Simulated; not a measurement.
# AlGaAs2: vibrations against volume, part 3 of 4

The task, for AlGaAs2: follow the modes with volume.

DFT PBE, scalar-relativistic, plane waves, PAW.

## Step 4: The cell at 1.02 of its volume

The input, input.yaml:

```yaml
crystal:
  lattice:
    - [2.0421281025, 1.1790232097, 6.6674449429]
    - [-2.0421281025, 1.1790232097, 6.6674449429]
    - [0.0, -2.3580464194, 6.6674449429]
  atoms:
    - { symbol: Al, position: [0.999734901, 0.999734901, 0.999734901] }
    - { symbol: Ga, position: [0.5001568866, 0.5001568866, 0.5001568866] }
    - { symbol: As, position: [0.1246494072, 0.1246494072, 0.1246494072] }
    - { symbol: As, position: [0.6254598052, 0.6254598052, 0.6254598052] }
basis:
  ecutwfc: 420
kpoints:
  mp_grid: { grid: [12, 12, 12] }
hamiltonian:
  xc: pbe
scf:
  occupations: { method: fixed }
output:
  forces: true
  stress: true
  eigenvalues: true
relax:
  adjacent_minimum: "off"
  f_tol: 0.001
  max_steps: 60
  cell: { stress_tol: 0.01, fix: [volume] }
```

The run is started by

```console
> dft run input.yaml --threads 2 --pin off --max-ram 7168MiB --backend cpu --events-out ev --progress --plain --runs-dir out
```

Output:

```text
Warning: RAYON_NUM_THREADS=2 ignored (pool sized by the plan → 2); use --threads N
basis.fft_grid_basis auto: the FFT boxes are laid along the combinations [[1, 0, -1], [0, 1, -1], [0, 0, 1]] of the cell's own vectors, 4.084, 4.084 and 7.072 Å long. The dense box has 30×30×48 points. Along the cell's own vectors, as sized, it would have 48×48×48, 2.56 times as many. Of the 6 symmetry operations that the crystal satisfies within crystal.symmetry.tolerance (time reversal apart; of a slab, those that keep its plane) the dense box along the cell's own vectors carries 6, and the one as laid loses 4 of those. basis.fft_grid_basis: typed keeps the cell's own vectors: state it where this run's energies or levels are differenced outside the engine with another run's, or held beside a run that keeps those vectors.
Engine: dft, x86_64-unknown-linux-gnu
Pseudopotentials: kind: paw
Pseudopotential: Al, paw, valence charge 3, recommended cutoff 420 eV (normal), Al.paw
Pseudopotential: Ga, paw, valence charge 13, recommended cutoff 420 eV (normal), Ga.paw
Pseudopotential: As, paw, valence charge 15, recommended cutoff 420 eV (normal), As.paw
Functional definition: PBE
  parameter kappa = 0.804
  parameter beta = 0.06672455060314922
  exchange = pbe_x(kappa = kappa, mu = beta*pi^2/3)
  correlation = pbe_c(beta = beta)
Crystal: 4 atoms, lattice volume = 96.320 Å³
Basis set: ecut = 420 eV, 1901 PW (Γ), FFT grids on a1−a3, a2−a3, a3, exchange–correlation on 60×60×96 points (8 copies of the dense FFT grid, shifted against one another)
Bands: 28, of which v1, the nominal top of the filled ones, is band 23 counted from 1 (22 counted from 0)
Symmetry: 6 space group operations
Space group: R3m (ITA 160), of the structure as read, at distance tolerance 4.6e-5 Å
k-points: 189 of 1728 (time reversal used)
Non-local potential: Al, projectors of the file, l = 0: 2, l = 1: 2, l = 2: 1
Non-local potential: Ga, projectors of the file, l = 0: 2, l = 1: 2, l = 2: 3, l = 3: 1
Non-local potential: As, projectors of the file, l = 0: 2, l = 1: 2, l = 2: 3, l = 3: 1
PAW form: soft (Blöchl's): semilocal exchange-correlation on the pseudo side does not see the compensation charge
PAW one-centre angular grid: Al, 110 points (default); XC on 64 Gauss nodes
PAW one-centre angular grid: Ga, 590 points (default); XC on 64 Gauss nodes
PAW one-centre angular grid: As, 590 points (default); XC on 64 Gauss nodes
Initial density: superposition of atomic densities (neutral atoms: chi_scale 0, normalization atom), corrected by the library's trained network
Initial wavefunctions: pseudopotential atomic-orbital guess
Functional: x = pbe(κ = 0.804, μ = 0.2195149727645171), c = pbe(β = 0.06672455060314922)
SCF iter   1: F=—  HF=-14034.460711 eV  |F-HF|=—  |Δ(HF+E_count)|=         —  Δρ=1.85e-3  dr2=6.54e-3  ethr=1.77e-3  ⟨swp⟩=5.0  Hψ=19307  notcnv=0  defer=542
preconditioner: auto → Resta (q_TF=auto, 2.412 Å⁻¹)  ε∞=3.4  [insulator: Δε(μ)=0.544 eV  Ē_g=12.335 eV  n_scr=28 (ndim 8)  ℏωp=19.3 eV  f_vac=0.052  ε∞_Penn≈3.4]
SCF iter   2: F=—  HF=-14034.458444 eV  |F-HF|=—  |Δ(HF+E_count)|=   2.27e-3  Δρ=9.80e-4  dr2=1.62e-3  ethr=1.42e-5  ⟨swp⟩=2.0  Hψ=9639  notcnv=0  defer=567
SCF iter   3: F=—  HF=-14034.458385 eV  |F-HF|=—  |Δ(HF+E_count)|=   5.85e-5  Δρ=5.68e-4  dr2=2.89e-4  ethr=3.51e-6  ⟨swp⟩=2.0  Hψ=7938  notcnv=0  defer=567
SCF iter   4: F=—  HF=-14034.458222 eV  |F-HF|=—  |Δ(HF+E_count)|=   1.63e-4  Δρ=1.92e-4  dr2=5.24e-5  ethr=6.28e-7  ⟨swp⟩=2.0  Hψ=7858  notcnv=0  defer=542
SCF iter   5: F=—  HF=-14034.458288 eV  |F-HF|=—  |Δ(HF+E_count)|=   6.62e-5  Δρ=6.50e-5  dr2=3.78e-6  ethr=1.14e-7  ⟨swp⟩=2.0  Hψ=9450  notcnv=0  defer=206
SCF iter   6: F=—  HF=-14034.458290 eV  |F-HF|=—  |Δ(HF+E_count)|=   1.77e-6  Δρ=2.10e-5  dr2=5.44e-7  ethr=8.22e-9  ⟨swp⟩=2.0  Hψ=9450  notcnv=0  defer=213
SCF iter   7: F=-14034.458290 eV  HF=-14034.458290 eV  |F-HF|=1.59e-7  |Δ(HF+E_count)|=   4.51e-7  Δρ=8.07e-6  dr2=4.75e-8  ethr=2.17e-10  ⟨swp⟩=10.1  Hψ=28254  notcnv=0
SCF 1 converged in 7 iterations: F = -14034.458290 eV  dr2 = 4.75e-8
relax step   1: F+E_penalty+E_count = -14034.45828990 eV  Δ(F+E_penalty+E_count) = +0.000e0 eV  max|allowed force component| = 4.491e-3 eV/Å  Δτ_max = 0.0000 Å  P = -1.212 GPa  Ω = 96.320 Å³  fix = [volume]  reactions: volume -1.212 GPa  (7 SCF iters, dr2 threshold 1.00e-7 eV, accepted)
Initial density: handed on by an earlier stage of this run
Initial wavefunctions: those handed on with the density
iter 1 solved again at ethr=1.05e-9 eV; its pass at ethr=3.10e-3 eV (dr2=4.84e-7 eV) is discarded
SCF iter   1: F=—  HF=-14034.458265 eV  |F-HF|=—  |Δ(HF+E_count)|=         —  Δρ=2.39e-5  dr2=5.05e-7  ethr=1.05e-9  ⟨swp⟩=2.1  Hψ=19434  notcnv=0  defer=188
preconditioner: auto → Resta (q_TF=auto, 2.412 Å⁻¹)  ε∞=3.5  [insulator: Δε(μ)=0.563 eV  Ē_g=12.321 eV  n_scr=28 (ndim 8)  ℏωp=19.3 eV  f_vac=0.043  ε∞_Penn≈3.5]
SCF iter   2: F=—  HF=-14034.458292 eV  |F-HF|=—  |Δ(HF+E_count)|=   2.70e-5  Δρ=1.27e-5  dr2=1.14e-7  ethr=1.05e-9  ⟨swp⟩=2.0  Hψ=6194  notcnv=0  defer=188
SCF iter   3: F=—  HF=-14034.458292 eV  |F-HF|=—  |Δ(HF+E_count)|=   7.62e-8  Δρ=3.20e-6  dr2=1.02e-8  ethr=2.47e-10  ⟨swp⟩=2.0  Hψ=6508  notcnv=0  defer=189
SCF iter   4: F=—  HF=-14034.458292 eV  |F-HF|=—  |Δ(HF+E_count)|=   1.39e-8  Δρ=1.01e-6  dr2=1.35e-9  ethr=2.22e-11  ⟨swp⟩=2.0  Hψ=8505  notcnv=0  defer=189
SCF iter   5: F=-14034.458292 eV  HF=-14034.458292 eV  |F-HF|=2.36e-11  |Δ(HF+E_count)|=   1.06e-9  Δρ=5.19e-7  dr2=3.27e-10  ethr=2.74e-12  ⟨swp⟩=6.4  Hψ=24309  notcnv=0
SCF 2 converged in 5 iterations: F = -14034.458292 eV  dr2 = 3.27e-10
relax step   2: F+E_penalty+E_count = -14034.45829159 eV  Δ(F+E_penalty+E_count) = -1.689e-6 eV  max|allowed force component| = 1.236e-3 eV/Å  Δτ_max = 0.0005 Å  P = -1.211 GPa  Ω = 96.320 Å³  energy of the carried Pulay correction = +5.970e-18 eV  fix = [volume]  reactions: volume -1.211 GPa  (5 SCF iters, dr2 threshold 1.26e-9 eV, accepted)
iter 1 solved again at ethr=8.85e-11 eV; its pass at ethr=3.10e-3 eV (dr2=4.07e-8 eV) is discarded
SCF iter   1: F=—  HF=-14034.458265 eV  |F-HF|=—  |Δ(HF+E_count)|=         —  Δρ=8.01e-6  dr2=4.27e-8  ethr=8.85e-11  ⟨swp⟩=2.9  Hψ=21334  notcnv=0
SCF iter   2: F=—  HF=-14034.458292 eV  |F-HF|=—  |Δ(HF+E_count)|=   2.70e-5  Δρ=4.37e-6  dr2=1.14e-8  ethr=8.85e-11  ⟨swp⟩=2.0  Hψ=6612  notcnv=0
SCF iter   3: F=—  HF=-14034.458292 eV  |F-HF|=—  |Δ(HF+E_count)|=   2.30e-9  Δρ=8.63e-7  dr2=1.10e-9  ethr=2.48e-11  ⟨swp⟩=2.0  Hψ=6231  notcnv=0
SCF iter   4: F=—  HF=-14034.458292 eV  |F-HF|=—  |Δ(HF+E_count)|=  2.18e-10  Δρ=2.64e-7  dr2=9.59e-11  ethr=2.40e-12  ⟨swp⟩=2.0  Hψ=9450  notcnv=0
SCF iter   5: F=-14034.458292 eV  HF=-14034.458292 eV  |F-HF|=3.64e-12  |Δ(HF+E_count)|=  7.28e-12  Δρ=1.43e-7  dr2=2.62e-11  ethr=1.00e-12  ⟨swp⟩=5.9  Hψ=24561  notcnv=0
SCF 3 converged in 5 iterations: F = -14034.458292 eV  dr2 = 2.62e-11
relax step   3: F+E_penalty+E_count = -14034.45829172 eV  Δ(F+E_penalty+E_count) = -1.299e-7 eV  max|allowed force component| = 5.232e-5 eV/Å  Δτ_max = 0.0001 Å  P = -1.211 GPa  Ω = 96.320 Å³  energy of the carried Pulay correction = +1.194e-17 eV  fix = [volume]  reactions: volume -1.211 GPa  (5 SCF iters, dr2 threshold 9.54e-11 eV, accepted)
Initial wavefunctions: pseudopotential atomic-orbital guess (no wavefunctions were taken with the density)
iter 1 solved again at ethr=1.21e-7 eV; its pass at ethr=3.10e-3 eV (dr2=5.54e-5 eV) is discarded
SCF iter   1: F=—  HF=-14034.458265 eV  |F-HF|=—  |Δ(HF+E_count)|=         —  Δρ=1.88e-6  dr2=2.43e-9  ethr=1.21e-7  ⟨swp⟩=2.4  Hψ=30913  notcnv=0  defer=567
eigensolver tolerance schedule: the retry pair's looser diagonalisation over-reported the residual by 22804.08 of it (diagonalisation noise at 7.82 of the residual, at the tolerance the schedule requests for it); recorded, not acted on — ethr = c·dr2/N_el stays at c = 1.0e-1
preconditioner: auto → Resta (q_TF=auto, 2.412 Å⁻¹)  ε∞=3.5  [insulator: Δε(μ)=0.563 eV  Ē_g=12.324 eV  n_scr=28 (ndim 8)  ℏωp=19.3 eV  f_vac=0.043  ε∞_Penn≈3.5]
SCF iter   2: F=—  HF=-14034.458292 eV  |F-HF|=—  |Δ(HF+E_count)|=   2.65e-5  Δρ=9.47e-7  dr2=6.15e-10  ethr=5.28e-12  ⟨swp⟩=3.0  Hψ=11871  notcnv=0  defer=470
SCF iter   3: F=—  HF=-14034.458292 eV  |F-HF|=—  |Δ(HF+E_count)|=  2.06e-10  Δρ=5.43e-7  dr2=2.04e-10  ethr=1.34e-12  ⟨swp⟩=2.0  Hψ=6095  notcnv=0  defer=470
SCF iter   4: F=—  HF=-14034.458292 eV  |F-HF|=—  |Δ(HF+E_count)|=  1.09e-11  Δρ=3.73e-7  dr2=9.79e-11  ethr=1.00e-12  ⟨swp⟩=1.0  Hψ=5103  notcnv=0  defer=470
SCF iter   5: F=—  HF=-14034.458292 eV  |F-HF|=—  |Δ(HF+E_count)|=  1.82e-12  Δρ=5.02e-8  dr2=2.10e-12  ethr=1.00e-12  ⟨swp⟩=1.0  Hψ=5103  notcnv=0  defer=470
SCF iter   6: F=-14034.458292 eV  HF=-14034.458292 eV  |F-HF|=0.00e0  |Δ(HF+E_count)|=  3.64e-12  Δρ=1.21e-8  dr2=1.98e-13  ethr=1.00e-12  ⟨swp⟩=10.4  Hψ=26872  notcnv=0
SCF 4 converged in 6 iterations: F = -14034.458292 eV  dr2 = 1.98e-13
relax step   4: F+E_penalty+E_count = -14034.45829182 eV  Δ(F+E_penalty+E_count) = -9.796e-8 eV  max|allowed force component| = 5.174e-5 eV/Å  Δτ_max = 0.0000 Å  P = -1.211 GPa  Ω = 96.320 Å³  fix = [volume]  reactions: volume -1.211 GPa  stress off target by 7.40e-4 GPa on what of the cell is left free  SCF on the basis re-selected at this cell (its energy is not comparable with the rows above)  (6 SCF iters)
basis re-selected at this cell: Δ(F+E_penalty+E_count) = -9.796e-8 eV, ΔP = -0.000 GPa vs the last step (what re-selecting the basis moved, of the pressure what is left beyond the Pulay correction that the steps carried, after the strain that the cell walked since its last selection, with what the two solves' SCF thresholds leave and, on support functions, any second-order correction that the steps lacked; it is no measure of the basis error at this ecutwfc). This SCF's stress stands 7.40e-4 GPa from its target on what of the cell is left free (relax.cell.stress_tol is 1.00e-2 GPa) and its largest allowed force component is 5.17e-5 eV/Å (relax.f_tol is 1.00e-3 eV/Å): within both
SCF converged after 6 iterations
Free energy (F): -14034.458292 eV
Harris-Foulkes:  -14034.458292 eV  (|F-HF|=0.00e0)
Internal energy: -14034.458292 eV  (E = F + TS)
E sigma→0 (E₀):  -14034.458292 eV
Fermi energy:    6.543638 eV
--- Per-component energies (eV) ---
  E_band       = -615.327106
  E_kinetic    = 342.867443
  E_local      = -6504.715579  (includes V_loc(G=0)·N_el)
  E_nonlocal   = -905.715996
  E_hartree    = 3324.321816
  E_xc         = -265.894062
  E_vxc        = -243.693966  (∫ρ·V_xc dr)
  E_paw        = -6127.661021  (= ΣΔE_a)
  E_vpaw       = 47.287453  (= ΣTr[D̂ρ^β])
  E_aug_tail   = -0.000119  (compensation charges beyond the density's cutoff)
  E_ewald      = -3897.660775
  E_smearing   = -0.000000  (= −TS)
  E_closure    = 0.000000  (closes the sum)
  Σ components = -14034.458292   (vs F -14034.458292, Δ=0.00e0)
--- Forces (eV/Å), atoms counted from 1 ---
  atom   1  Al     0.00000000     0.00000000    -0.00002999
  atom   2  Ga     0.00000000    -0.00000000    -0.00005156
  atom   3  As    -0.00000000     0.00000000     0.00004034
  atom   4  As    -0.00000000    -0.00000000     0.00004191
  max |Σ_I F_I| component: 6.93e-7 eV/Å
--- Stress (GPa, compression-positive) ---
       -1.211794       0.000000       0.000000
        0.000000      -1.211794      -0.000000
        0.000000      -0.000000      -1.210685
  P = ⅓ Tr σ = -1.2114 GPa (-12.114 kbar)
--- Band table (eV; the first three rows and the last of 189) ---
  k-point 0: bands = ["-28.2657", "-28.2657", "-28.2429", "-28.2429", "-28.2429", "-28.1378", "-28.1268", "-28.1268", "-28.1096", "-28.1096", "-7.9887", "-7.9506", "-7.9506", "-7.8965", "-7.8965", "-5.3889", "-3.9461", "0.7235", "5.5968", "5.5968", "6.5139", "6.5436", "6.5436", "7.1068", "8.2020", "10.4894", "10.4894", "10.4896"]
  k-point 1: bands = ["-28.2657", "-28.2657", "-28.2429", "-28.2429", "-28.2428", "-28.1378", "-28.1269", "-28.1268", "-28.1096", "-28.1095", "-7.9890", "-7.9521", "-7.9491", "-7.8973", "-7.8964", "-5.3253", "-3.9066", "0.7673", "5.0521", "5.5155", "5.6205", "6.3866", "6.4152", "7.9322", "8.7059", "10.3536", "10.7205", "10.7209"]
  k-point 2: bands = ["-28.2658", "-28.2655", "-28.2430", "-28.2429", "-28.2427", "-28.1377", "-28.1269", "-28.1268", "-28.1096", "-28.1093", "-7.9911", "-7.9548", "-7.9452", "-7.8992", "-7.8959", "-5.1388", "-3.7972", "0.8771", "4.1179", "4.4701", "5.3167", "6.0203", "6.0924", "8.7083", "9.3452", "10.1305", "11.0803", "11.2843"]
  k-point 188: bands = ["-28.2657", "-28.2657", "-28.2429", "-28.2429", "-28.2429", "-28.1378", "-28.1268", "-28.1268", "-28.1096", "-28.1096", "-7.9895", "-7.9506", "-7.9506", "-7.8965", "-7.8965", "-4.9278", "-4.6750", "2.5769", "3.2065", "5.8537", "5.8537", "6.1352", "6.1352", "7.9917", "8.6803", "11.1172", "11.1172", "11.2768"]
--- Relaxed structure (3 steps of the walk, 3 accepted, 1 SCFs on fresh bases) ---
  F+E_penalty+E_count = -14034.45829182 eV   max|allowed force component| = 5.174e-5 eV/Å   (the final SCF, on the basis selected at the relaxed cell)
  cell:  # Å, volume = 96.3199 Å³
    - [2.0421091607935544, 1.1790122736987592, 6.667568632058352]
    - [-2.0421091607935544, 1.1790122736987592, 6.667568632058352]
    - [-4.390965271350066e-33, -2.3580245473975183, 6.667568632058352]
  atoms:
    - { symbol: Al, position: [0.9997378400173405, 0.9997378400173405, 0.9997378400173405] }
    - { symbol: Ga, position: [0.5001536122935183, 0.5001536122935183, 0.5001536122935183] }
    - { symbol: As, position: [0.12463042482316773, 0.12463042482316773, 0.12463042482316773] }
    - { symbol: As, position: [0.6254791228659735, 0.6254791228659735, 0.6254791228659735] }
```

Run time: 48 s. Hardware: 2 threads of Intel Xeon 6975P-C (Granite Rapids), shared host; peak memory 0.75 GiB.

The steps of the relaxation:

| step | E - E(step 1) (eV/cell) | largest force component (eV/Å) | pressure (GPa) | volume (Å³) |
| --- | --- | --- | --- | --- |
| 1 | 0.0000 | 0.0045 | -1.21 | 96.32 |
| 2 | 0.0000 | 0.0012 | -1.21 | 96.32 |
| 3 | 0.0000 | 0.0001 | -1.21 | 96.32 |
| 4 | 0.0000 | 0.0001 | -1.21 | 96.32 |

Step 1 is the start. Step 4 repeats the geometry before it on a plane-wave basis chosen anew for that cell, so its energy need not be comparable with the rows above.

Lengths and angles in the start's conventional setting:

|  | before | after | change |
| --- | --- | --- | --- |
| a (Å) | 4.084 | 4.084 | 0.0 % |
| b (Å) | 4.084 | 4.084 | 0.0 % |
| c (Å) | 20.002 | 20.003 | 0.0 % |
| volume (Å³/atom) | 24.08 | 24.08 | 0.0 % |
| shortest distance (Å) | 2.496 | 2.496 | 0.0 % |
| space group (0.01 Å) | R3m | R3m | same |

The run keeps the 6 symmetry operations of the start, so it could not have lowered the symmetry.

## Step 5: Changing settings: xc_grid 3, mixing.algorithm broyden, mixing.beta 0.1, mixing.ndim 4

Edit input.yaml of step 4 so:

```diff
@@ -12,2 +12,3 @@
   ecutwfc: 420
+  xc_grid: 3
 kpoints:
@@ -18,6 +19,7 @@
   occupations: { method: fixed }
+  mixing: { algorithm: broyden, beta: 0.1, ndim: 4 }
 output:
   forces: true
+  eigenvalues: true
   stress: true
-  eigenvalues: true
 relax:
```

The run is started by

```console
> dft run input.yaml --threads 2 --pin off --max-ram 7168MiB --backend cpu --events-out ev --progress --plain --runs-dir out
```

Output, shortened:

```text
Warning: RAYON_NUM_THREADS=2 ignored (pool sized by the plan → 2); use --threads N
[...]
[... 5 set-up lines as earlier in the session ...]
[...]
Crystal: 4 atoms, lattice volume = 96.320 Å³
[...]
    - [2.0421092453375, 1.179012322510229, 6.667568079979615]
    - [-2.0421092453375, 1.179012322510229, 6.667568079979615]
    - [-3.115561208126574e-33, -2.358024645020458, 6.667568079979615]
  atoms:
    - { symbol: Al, position: [0.9997378657297536, 0.9997378657297536, 0.9997378657297536] }
    - { symbol: Ga, position: [0.5001535905668116, 0.5001535905668116, 0.5001535905668116] }
    - { symbol: As, position: [0.12463043360618452, 0.12463043360618452, 0.12463043360618452] }
    - { symbol: As, position: [0.6254791100972502, 0.6254791100972502, 0.6254791100972502] }
```

Wall time 62 s (2 threads of Intel Xeon 6975P-C (Granite Rapids), shared host); peak memory 0.76 GiB.

```tsv
run	ending	energy change	pressure (GPa)	gap (eV)	force (eV/Å)	cycles	time
step 4	converged	0	-1.2	0.56	0.00	23	48 s
variant	converged	0.0 meV/atom	-1.2	0.56	0.00	32	62 s
```

Changing the numerical grids and mixing hardly moves the energy: 0.0 meV/atom.

(Part 3 of 4 ends here.)
